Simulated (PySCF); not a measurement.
# BF3H3P: NMR shifts at several levels of theory

Aim: compute the NMR shifts of BF3H3P (`[BH3-][P+](F)(F)F`) at several levels, and see how far they spread and what each costs.

The runs use PySCF 2.14.0, with density-fitted response routines of our own; the level of theory stands in each step. All values are computed, except where a source is named. Atoms are numbered from 0 throughout.

**The experiment to reproduce.**

O. Kühl, Phosphorus-31 NMR Spectroscopy, Springer 2008, chapter 6 (publisher's sample) reports: 31P shift of P1 against 85 % H3PO4 (phase not stated) 107 ppm.

The runs below are set against these values where they give the same quantity.

## (1) The molecule as given

8 atoms, charge 0, multiplicity 1; geometry from: GFN2-xTB. The atoms were then displaced at random by about 0.01 Å, so the start is not that level's minimum.

Bonds of the start (Å): B0–P1 1.90, P1–F2 1.60, P1–F3 1.58, P1–F4 1.58, B0–H5 1.15, B0–H6 1.19, B0–H7 1.20.

## (2) Optimising the geometry at PBE0-D3(BJ)/def2-SVP

The job: settings as JSON, then the geometry in Å.

```
{"job": {"xc": "PBE0", "basis": "def2-SVP", "d3": "d3bj", "grid": 1, "shake": 0.01, "kind": "geom"}, "charge": 0, "multiplicity": 1}
B      1.145880    -0.189170     0.029200
P     -0.729300     0.105160    -0.023570
F     -1.683910    -0.711090    -1.009360
F     -1.325120     1.519810    -0.383330
F     -1.637940    -0.127010     1.244510
H      1.245990    -1.297140     0.313510
H      1.530150     0.582760     0.849560
H      1.509380     0.097540    -1.073000
```

Command:

```bash
OMP_NUM_THREADS=1 python probes_run.py task.json out
```

This one command runs all jobs of the session in turn.

The log of the run:

```text
step   0  E = -666.79023644  max force = 0.033741
step   1  E = -666.79870192  max force = 0.007853
step   2  E = -666.79904686  max force = 0.000934
step   3  E = -666.79907742  max force = 0.000539
step   4  E = -666.79910261  max force = 0.000681
step   5  E = -666.79912090  max force = 0.001047
step   6  E = -666.79913611  max force = 0.001286
step   7  E = -666.79914970  max force = 0.001316
step   8  E = -666.79917264  max force = 0.000539
step   9  E = -666.79917831  max force = 0.000462
step  10  E = -666.79918249  max force = 0.000492
step  11  E = -666.79918513  max force = 0.000660
step  12  E = -666.79918669  max force = 0.000449
optimisation converged
```

Run time: 31 s. Hardware: 1 thread of Arm Neoverse V1, shared host; peak memory 0.38 GiB.

Along the way:

| step | energy from step 0 (eV) | largest force component (eV/Å) |
| --- | --- | --- |
| 0 | 0.0000 | 1.7350 |
| 1 | -0.2304 | 0.4038 |
| 2 | -0.2397 | 0.0480 |
| 3 | -0.2406 | 0.0277 |
| 4 | -0.2413 | 0.0350 |
| 5 | -0.2418 | 0.0538 |
| 6 | -0.2422 | 0.0661 |
| 7 | -0.2425 | 0.0677 |
| 8 | -0.2432 | 0.0277 |
| 9 | -0.2433 | 0.0238 |
| 10 | -0.2434 | 0.0253 |
| 11 | -0.2435 | 0.0339 |
| 12 | -0.2435 | 0.0231 |

Close pairs (by a distance rule), those that changed most:

| bond | before (Å) | after (Å) | change (Å) |
| --- | --- | --- | --- |
| B0–H5 | 1.148 | 1.216 | +0.068 |
| B0–P1 | 1.899 | 1.835 | -0.064 |
| B0–H6 | 1.190 | 1.217 | +0.027 |
| P1–F2 | 1.597 | 1.571 | -0.026 |
| B0–H7 | 1.195 | 1.217 | +0.022 |
| P1–F4 | 1.577 | 1.570 | -0.007 |
| P1–F3 | 1.577 | 1.570 | -0.006 |

The final coordinates are the input of the step that follows.

| at the end point | value |
| --- | --- |
| point group (found at 0.08 Å tolerance) | C3v |
| rotational constants (GHz, main isotopes) | 4.438, 3.721, 3.714 |
| dipole moment (D) | 1.41 |

## (3) Shielding tensors: WP04/pcSseg-2

The job: settings as JSON, then the geometry in Å.

```
{"job": {"kind": "nmr", "xc": "WP04", "basis": "pcSseg-2", "pop": false}, "charge": 0, "multiplicity": 1}
B      1.097260    -0.033134     0.071583
P     -0.732056     0.015102    -0.060212
F     -1.419763    -0.867222    -1.162823
F     -1.406984     1.399255    -0.366761
F     -1.572988    -0.424450     1.190874
H      1.322405    -1.203873     0.311624
H      1.313480     0.737370     0.988827
H      1.452386     0.357274    -1.025194
```

Level: GIAO WP04/pcSseg-2 NMR shielding, non-relativistic, gas phase.

The log of the run:

```text
coarse grid: 7832 points
cycle   1  E = -676.9030439682  dE =  7.124e-01  |g| = 1.335e+00  |ddm| = 2.037e+00
cycle   2  E = -676.4382724761  dE =  4.648e-01  |g| = 2.229e+00  |ddm| = 1.535e+00
cycle   3  E = -677.1654304434  dE = -7.272e-01  |g| = 1.639e-01  |ddm| = 9.810e-01
cycle   4  E = -677.1720170289  dE = -6.587e-03  |g| = 5.902e-02  |ddm| = 2.001e-01
cycle   5  E = -677.1730172715  dE = -1.000e-03  |g| = 1.275e-02  |ddm| = 6.134e-02
cycle   6  E = -677.1730482257  dE = -3.095e-05  |g| = 2.798e-03  |ddm| = 1.245e-02
cycle   7  E = -677.1730500880  dE = -1.862e-06  |g| = 3.868e-04  |ddm| = 2.526e-03
final grid: 74064 points
cycle   8  E = -677.1689439568  dE = -7.443e-05  |g| = 2.810e-03  |ddm| = 2.683e-02
cycle   9  E = -677.1689439323  dE =  2.443e-08  |g| = 2.725e-03  |ddm| = 3.517e-03
cycle  10  E = -677.1689455772  dE = -1.645e-06  |g| = 8.755e-04  |ddm| = 2.229e-03
cycle  11  E = -677.1689456809  dE = -1.036e-07  |g| = 2.468e-04  |ddm| = 4.041e-04
cycle  12  E = -677.1689456927  dE = -1.184e-08  |g| = 3.371e-05  |ddm| = 1.845e-04
cycle  13  E = -677.1689456930  dE = -2.856e-10  |g| = 1.604e-05  |ddm| = 4.614e-05
converged SCF energy = -677.1689456930

GIAO shielding tensors (ppm)
atom      isotropic    diamagn.    paramagn.     s11        s22        s33       span
  0 B      143.683     191.573     -47.889    141.054    141.331    148.665      7.611
  1 P      169.278     961.441    -792.163     63.948     64.949    378.937    314.989
  2 F      231.624     471.080    -239.456    131.059    199.705    364.108    233.049
  3 F      231.898     471.080    -239.183    131.575    199.916    364.203    232.628
  4 F      231.780     471.100    -239.321    131.326    199.917    364.096    232.771
  5 H       30.663      29.313       1.350     27.869     29.493     34.626      6.757
  6 H       30.650      29.325       1.325     27.867     29.500     34.582      6.715
  7 H       30.651      29.302       1.350     27.862     29.492     34.600      6.738
```

It took 17 s on 1 thread of Arm Neoverse V1, shared host; peak memory 1.1 GiB.

The references, computed at this level on geometries of the same kind, shield at (ppm): 1H TMS 31.61, 19F CFCl3 177.3, 31P H3PO4 287.8, 11B BF3·OEt2 94.2. Their shielding less the atom's gives the shift. The references are single molecules in the gas phase, so shifts against H2O, NH3, PH3, H3PO4 or CFCl3 are not on the usual liquid scales and can be off by tens of ppm. Atoms listed in one row are averaged.

| atoms | environment | σ (ppm) | δ (ppm) | measured |
| --- | --- | --- | --- | --- |
| H5, H6, H7 | hydrogen on a boron bonded to P | 30.65 | 0.96 | – |
| B0 | boron bonded to P, 3 H | 143.7 | -49.5 | – |
| P1 | phosphorus bonded to B, 3 F | 169.3 | 118.5 | 107.0 |
| F2, F3, F4 | fluorine bonded to P | 231.8 | -54.4 | – |

Measured values: O. Kühl, Phosphorus-31 NMR Spectroscopy, Springer 2008, chapter 6 (publisher's sample), against 85 % H3PO4.

## (4) NMR shieldings: B97-2/pcSseg-2

Settings changed since step 3:

```diff
@@ -1,2 +1,2 @@
-{"job": {"kind": "nmr", "xc": "WP04", "basis": "pcSseg-2", "pop": false}, "charge": 0, "multiplicity": 1}
+{"job": {"kind": "nmr", "xc": "B97-2", "basis": "pcSseg-2", "pop": false}, "charge": 0, "multiplicity": 1}
 B      1.097260    -0.033134     0.071583
```

Level: GIAO B97-2/pcSseg-2 NMR shielding, non-relativistic, gas phase.

The log of the run:

```text
coarse grid: 7832 points
cycle   1  E = -667.5838612108  dE =  6.759e-01  |g| = 8.992e-01  |ddm| = 2.034e+00
cycle   2  E = -667.4520401387  dE =  1.318e-01  |g| = 1.315e+00  |ddm| = 1.145e+00
cycle   3  E = -667.7182220027  dE = -2.662e-01  |g| = 9.699e-02  |ddm| = 6.376e-01
cycle   4  E = -667.7204752254  dE = -2.253e-03  |g| = 2.750e-02  |ddm| = 1.045e-01
cycle   5  E = -667.7206686459  dE = -1.934e-04  |g| = 5.861e-03  |ddm| = 2.729e-02
cycle   6  E = -667.7206781084  dE = -9.463e-06  |g| = 7.951e-04  |ddm| = 5.524e-03
final grid: 74064 points
cycle   7  E = -667.7163449993  dE = -5.623e-05  |g| = 1.283e-02  |ddm| = 2.293e-02
cycle   8  E = -667.7163208085  dE =  2.419e-05  |g| = 1.832e-02  |ddm| = 1.144e-02
cycle   9  E = -667.7163672643  dE = -4.646e-05  |g| = 9.228e-04  |ddm| = 7.011e-03
cycle  10  E = -667.7163674449  dE = -1.806e-07  |g| = 2.236e-04  |ddm| = 9.205e-04
cycle  11  E = -667.7163674604  dE = -1.546e-08  |g| = 4.086e-05  |ddm| = 2.466e-04
cycle  12  E = -667.7163674607  dE = -3.039e-10  |g| = 1.433e-05  |ddm| = 4.318e-05
converged SCF energy = -667.7163674607

GIAO shielding tensors (ppm)
atom      isotropic    diamagn.    paramagn.     s11        s22        s33       span
  0 B      154.333     192.694     -38.360    152.077    152.307    158.616      6.540
  1 P      187.639     959.257    -771.618     84.362     85.339    393.218    308.856
  2 F      225.828     468.087    -242.258    125.838    198.106    353.541    227.703
  3 F      226.074     468.087    -242.013    126.344    198.232    353.647    227.303
  4 F      225.974     468.107    -242.133    126.096    198.289    353.539    227.443
  5 H       30.320      28.771       1.549     27.301     29.016     34.643      7.342
  6 H       30.307      28.778       1.529     27.299     29.029     34.593      7.294
  7 H       30.308      28.759       1.550     27.294     29.019     34.612      7.318
```

Run time: 17 s. Hardware: 1 thread of Arm Neoverse V1, shared host; peak memory 1.1 GiB.

In short: δ B0 -54.2, P1 115.6, F2 -48.5, H5 1.05 ppm (means over like atoms).

## (5) Shielding tensors: BHandHLYP/pcSseg-2

Settings changed since step 4:

```diff
@@ -1,2 +1,2 @@
-{"job": {"kind": "nmr", "xc": "B97-2", "basis": "pcSseg-2", "pop": false}, "charge": 0, "multiplicity": 1}
+{"job": {"kind": "nmr", "xc": "BHandHLYP", "basis": "pcSseg-2", "pop": false}, "charge": 0, "multiplicity": 1}
 B      1.097260    -0.033134     0.071583
```

Method: GIAO BHandHLYP/pcSseg-2 NMR shielding, non-relativistic, gas phase.

The log of the run:

```text
coarse grid: 7832 points
cycle   1  E = -667.5482716945  dE =  7.030e-01  |g| = 8.501e-01  |ddm| = 1.971e+00
cycle   2  E = -667.5423929011  dE =  5.879e-03  |g| = 9.287e-01  |ddm| = 9.179e-01
cycle   3  E = -667.6694482574  dE = -1.271e-01  |g| = 6.870e-02  |ddm| = 4.356e-01
cycle   4  E = -667.6702876712  dE = -8.394e-04  |g| = 2.153e-02  |ddm| = 6.001e-02
cycle   5  E = -667.6703997889  dE = -1.121e-04  |g| = 2.103e-03  |ddm| = 1.994e-02
cycle   6  E = -667.6704008079  dE = -1.019e-06  |g| = 4.538e-04  |ddm| = 1.860e-03
final grid: 74064 points
cycle   7  E = -667.6673864611  dE = -1.642e-05  |g| = 1.519e-03  |ddm| = 1.377e-02
cycle   8  E = -667.6673864954  dE = -3.425e-08  |g| = 1.354e-03  |ddm| = 1.271e-03
cycle   9  E = -667.6673867315  dE = -2.361e-07  |g| = 1.934e-04  |ddm| = 5.687e-04
cycle  10  E = -667.6673867373  dE = -5.743e-09  |g| = 2.817e-05  |ddm| = 1.008e-04
cycle  11  E = -667.6673867374  dE = -1.584e-10  |g| = 7.833e-06  |ddm| = 2.222e-05
converged SCF energy = -667.6673867374

GIAO shielding tensors (ppm)
atom      isotropic    diamagn.    paramagn.     s11        s22        s33       span
  0 B      154.968     189.901     -34.934    153.005    153.245    158.655      5.650
  1 P      188.091     957.223    -769.132     76.466     77.503    410.303    333.838
  2 F      241.121     468.251    -227.130    142.092    215.662    365.608    223.515
  3 F      241.357     468.250    -226.893    142.568    215.781    365.721    223.153
  4 F      241.254     468.269    -227.015    142.326    215.830    365.606    223.281
  5 H       30.458      28.521       1.938     27.387     29.110     34.877      7.490
  6 H       30.447      28.526       1.921     27.388     29.125     34.828      7.440
  7 H       30.448      28.509       1.938     27.382     29.115     34.847      7.465
```

Run time: 16 s. Hardware: 1 thread of Arm Neoverse V1, shared host; peak memory 1.1 GiB.

This run: δ B0 -51.4, P1 115.5, F2 -39.2, H5 1.00 ppm (means over like atoms).

## (6) Nuclear shieldings: CAM-B3LYP/pcSseg-2

Settings changed since step 5:

```diff
@@ -1,2 +1,2 @@
-{"job": {"kind": "nmr", "xc": "BHandHLYP", "basis": "pcSseg-2", "pop": false}, "charge": 0, "multiplicity": 1}
+{"job": {"kind": "nmr", "xc": "CAM-B3LYP", "basis": "pcSseg-2", "pop": false}, "charge": 0, "multiplicity": 1}
 B      1.097260    -0.033134     0.071583
```

Level: GIAO CAM-B3LYP/pcSseg-2 NMR shielding, non-relativistic, gas phase.

The log of the run:

```text
coarse grid: 7832 points
cycle   1  E = -667.5992055414  dE =  7.173e-01  |g| = 8.968e-01  |ddm| = 1.970e+00
cycle   2  E = -667.5558343026  dE =  4.337e-02  |g| = 1.119e+00  |ddm| = 9.979e-01
cycle   3  E = -667.7323304071  dE = -1.765e-01  |g| = 8.287e-02  |ddm| = 4.881e-01
cycle   4  E = -667.7336470739  dE = -1.317e-03  |g| = 1.969e-02  |ddm| = 6.905e-02
cycle   5  E = -667.7337352517  dE = -8.818e-05  |g| = 2.280e-03  |ddm| = 1.813e-02
cycle   6  E = -667.7337363202  dE = -1.068e-06  |g| = 4.677e-04  |ddm| = 2.158e-03
final grid: 74064 points
cycle   7  E = -667.7285311894  dE = -2.860e-05  |g| = 1.849e-03  |ddm| = 1.439e-02
cycle   8  E = -667.7285311583  dE =  3.111e-08  |g| = 1.799e-03  |ddm| = 1.427e-03
cycle   9  E = -667.7285315623  dE = -4.041e-07  |g| = 2.935e-04  |ddm| = 7.341e-04
cycle  10  E = -667.7285315745  dE = -1.213e-08  |g| = 3.620e-05  |ddm| = 1.296e-04
cycle  11  E = -667.7285315746  dE = -1.803e-10  |g| = 1.378e-05  |ddm| = 2.450e-05
converged SCF energy = -667.7285315746

GIAO shielding tensors (ppm)
atom      isotropic    diamagn.    paramagn.     s11        s22        s33       span
  0 B      152.970     190.228     -37.258    150.230    150.466    158.213      7.983
  1 P      160.186     958.151    -797.965     50.483     51.519    378.556    328.073
  2 F      223.598     468.341    -244.744    121.942    196.439    352.413    230.471
  3 F      223.829     468.340    -244.511    122.433    196.530    352.524    230.091
  4 F      223.733     468.359    -244.626    122.188    196.603    352.410    230.222
  5 H       30.281      28.480       1.801     27.249     28.980     34.613      7.365
  6 H       30.269      28.483       1.786     27.248     28.995     34.565      7.317
  7 H       30.270      28.468       1.802     27.242     28.984     34.583      7.341
```

Wall time 22 s (1 thread of Arm Neoverse V1, shared host); peak memory 1.2 GiB.

In short: δ B0 -55.1, P1 123.5, F2 -37.7, H5 1.06 ppm (means over like atoms).

## (7) Nuclear shieldings: wB97X-D/pcSseg-2

Settings changed since step 6:

```diff
@@ -1,2 +1,2 @@
-{"job": {"kind": "nmr", "xc": "CAM-B3LYP", "basis": "pcSseg-2", "pop": false}, "charge": 0, "multiplicity": 1}
+{"job": {"kind": "nmr", "xc": "wB97X-D", "basis": "pcSseg-2", "pop": false}, "charge": 0, "multiplicity": 1}
 B      1.097260    -0.033134     0.071583
```

With the program's defaults for keys left out, this is: GIAO wB97X-D/pcSseg-2 NMR shielding, non-relativistic, gas phase.

The log of the run:

```text
coarse grid: 7832 points
cycle   1  E = -667.5651948409  dE =  7.273e-01  |g| = 8.888e-01  |ddm| = 1.968e+00
cycle   2  E = -667.5567123544  dE =  8.482e-03  |g| = 1.009e+00  |ddm| = 9.350e-01
cycle   3  E = -667.6972413407  dE = -1.405e-01  |g| = 7.278e-02  |ddm| = 4.317e-01
cycle   4  E = -667.6981813810  dE = -9.400e-04  |g| = 1.860e-02  |ddm| = 5.707e-02
cycle   5  E = -667.6982628621  dE = -8.148e-05  |g| = 2.273e-03  |ddm| = 1.816e-02
cycle   6  E = -667.6982644551  dE = -1.593e-06  |g| = 6.202e-04  |ddm| = 3.037e-03
final grid: 74064 points
cycle   7  E = -667.7032229799  dE = -9.670e-05  |g| = 1.261e-02  |ddm| = 2.791e-02
cycle   8  E = -667.7032179410  dE =  5.039e-06  |g| = 1.426e-02  |ddm| = 9.002e-03
cycle   9  E = -667.7032434746  dE = -2.553e-05  |g| = 5.527e-04  |ddm| = 4.680e-03
cycle  10  E = -667.7032435273  dE = -5.272e-08  |g| = 1.703e-04  |ddm| = 5.358e-04
cycle  11  E = -667.7032435338  dE = -6.549e-09  |g| = 2.024e-05  |ddm| = 1.835e-04
cycle  12  E = -667.7032435340  dE = -2.029e-10  |g| = 7.219e-06  |ddm| = 4.486e-05
converged SCF energy = -667.7032435340

GIAO shielding tensors (ppm)
atom      isotropic    diamagn.    paramagn.     s11        s22        s33       span
  0 B      154.499     192.294     -37.795    151.907    152.137    159.452      7.545
  1 P      170.392     958.859    -788.466     63.167     64.182    383.828    320.662
  2 F      224.731     467.325    -242.594    123.280    198.850    352.062    228.783
  3 F      224.963     467.326    -242.363    123.774    198.948    352.167    228.393
  4 F      224.877     467.345    -242.467    123.541    199.023    352.067    228.526
  5 H       30.299      28.609       1.690     27.244     28.973     34.680      7.436
  6 H       30.287      28.618       1.670     27.243     28.987     34.632      7.388
  7 H       30.288      28.598       1.689     27.237     28.976     34.649      7.412
```

It took 22 s on 1 thread of Arm Neoverse V1, shared host; peak memory 1.2 GiB.

This run: δ B0 -54.5, P1 122.7, F2 -38.4, H5 1.06 ppm (means over like atoms).

## (8) Nuclear shieldings: LC-wPBE/pcSseg-2

Settings changed since step 7:

```diff
@@ -1,2 +1,2 @@
-{"job": {"kind": "nmr", "xc": "wB97X-D", "basis": "pcSseg-2", "pop": false}, "charge": 0, "multiplicity": 1}
+{"job": {"kind": "nmr", "xc": "LC-wPBE", "basis": "pcSseg-2", "pop": false}, "charge": 0, "multiplicity": 1}
 B      1.097260    -0.033134     0.071583
```

With the program's defaults for keys left out, this is: GIAO LC-wPBE/pcSseg-2 NMR shielding, non-relativistic, gas phase.

The log of the run:

```text
coarse grid: 7832 points
cycle   1  E = -667.3761218070  dE =  7.597e-01  |g| = 8.932e-01  |ddm| = 1.955e+00
cycle   2  E = -667.3941530057  dE = -1.803e-02  |g| = 9.400e-01  |ddm| = 8.812e-01
cycle   3  E = -667.5114207442  dE = -1.173e-01  |g| = 7.886e-02  |ddm| = 3.802e-01
cycle   4  E = -667.5124577886  dE = -1.037e-03  |g| = 1.926e-02  |ddm| = 5.517e-02
cycle   5  E = -667.5125585048  dE = -1.007e-04  |g| = 3.052e-03  |ddm| = 2.242e-02
cycle   6  E = -667.5125608463  dE = -2.342e-06  |g| = 6.846e-04  |ddm| = 3.579e-03
final grid: 74064 points
cycle   7  E = -667.5215364548  dE = -1.315e-04  |g| = 8.867e-03  |ddm| = 2.851e-02
cycle   8  E = -667.5215383052  dE = -1.850e-06  |g| = 8.113e-03  |ddm| = 5.996e-03
cycle   9  E = -667.5215461196  dE = -7.814e-06  |g| = 1.064e-03  |ddm| = 2.771e-03
cycle  10  E = -667.5215462468  dE = -1.272e-07  |g| = 1.770e-04  |ddm| = 5.835e-04
cycle  11  E = -667.5215462475  dE = -7.070e-10  |g| = 2.918e-05  |ddm| = 1.497e-04
converged SCF energy = -667.5215462475

GIAO shielding tensors (ppm)
atom      isotropic    diamagn.    paramagn.     s11        s22        s33       span
  0 B      156.007     191.469     -35.461    153.202    153.424    161.396      8.194
  1 P      165.932     958.867    -792.935     57.761     58.805    381.230    323.469
  2 F      228.018     467.411    -239.394    127.467    205.467    351.118    223.651
  3 F      228.232     467.412    -239.180    127.929    205.545    351.222    223.292
  4 F      228.142     467.431    -239.289    127.687    205.623    351.116    223.429
  5 H       30.269      28.639       1.630     27.141     28.882     34.784      7.642
  6 H       30.258      28.646       1.612     27.142     28.898     34.735      7.593
  7 H       30.259      28.629       1.630     27.136     28.887     34.753      7.618
```

It took 27 s on 1 thread of Arm Neoverse V1, shared host; peak memory 1 GiB.

In short: δ B0 -57.1, P1 126.0, F2 -24.5, H5 1.05 ppm (means over like atoms).

## (9) Shielding tensors: PBE0/STO-3G

Settings changed since step 8:

```diff
@@ -1,2 +1,2 @@
-{"job": {"kind": "nmr", "xc": "LC-wPBE", "basis": "pcSseg-2", "pop": false}, "charge": 0, "multiplicity": 1}
+{"job": {"kind": "nmr", "xc": "PBE0", "basis": "STO-3G", "pop": true}, "charge": 0, "multiplicity": 1}
 B      1.097260    -0.033134     0.071583
```

Method: GIAO PBE0/STO-3G NMR shielding, non-relativistic, gas phase.

The log of the run:

```text
coarse grid: 7832 points
cycle   1  E = -658.4294401952  dE =  7.091e-01  |g| = 7.039e-01  |ddm| = 3.357e+00
cycle   2  E = -658.4913610386  dE = -6.192e-02  |g| = 6.162e-01  |ddm| = 2.106e+00
cycle   3  E = -658.6274332960  dE = -1.361e-01  |g| = 3.659e-02  |ddm| = 9.779e-01
cycle   4  E = -658.6279204991  dE = -4.872e-04  |g| = 9.713e-03  |ddm| = 7.784e-02
cycle   5  E = -658.6279541514  dE = -3.365e-05  |g| = 4.392e-04  |ddm| = 1.535e-02
cycle   6  E = -658.6279542709  dE = -1.195e-07  |g| = 1.519e-04  |ddm| = 1.407e-03
final grid: 74064 points
cycle   7  E = -658.5840026635  dE = -4.595e-06  |g| = 2.785e-03  |ddm| = 1.175e-02
cycle   8  E = -658.5840041558  dE = -1.492e-06  |g| = 1.903e-03  |ddm| = 7.455e-03
cycle   9  E = -658.5840054406  dE = -1.285e-06  |g| = 9.070e-05  |ddm| = 3.063e-03
cycle  10  E = -658.5840054437  dE = -3.103e-09  |g| = 1.663e-05  |ddm| = 1.740e-04
cycle  11  E = -658.5840054438  dE = -1.078e-10  |g| = 5.992e-06  |ddm| = 3.716e-05
converged SCF energy = -658.5840054438

GIAO shielding tensors (ppm)
atom      isotropic    diamagn.    paramagn.     s11        s22        s33       span
  0 B      170.403     196.634     -26.230    168.023    168.238    174.949      6.926
  1 P      459.744     951.561    -491.817    455.520    456.515    467.196     11.676
  2 F      422.498     456.747     -34.249    325.881    421.221    520.393    194.513
  3 F      422.725     456.761     -34.035    325.775    421.316    521.086    195.311
  4 F      422.712     456.759     -34.047    325.791    421.376    520.969    195.178
  5 H       32.313      31.113       1.200     27.898     30.892     38.150     10.251
  6 H       32.304      31.135       1.169     27.866     30.897     38.150     10.284
  7 H       32.304      31.115       1.189     27.872     30.891     38.148     10.276
```

Wall time 1.9 s (1 thread of Arm Neoverse V1, shared host); peak memory 0.5 GiB.

This run: δ B0 -41.7, P1 244.9, F2 -118.2, H5 0.30 ppm (means over like atoms).

(Part 1 of 2 ends here.)
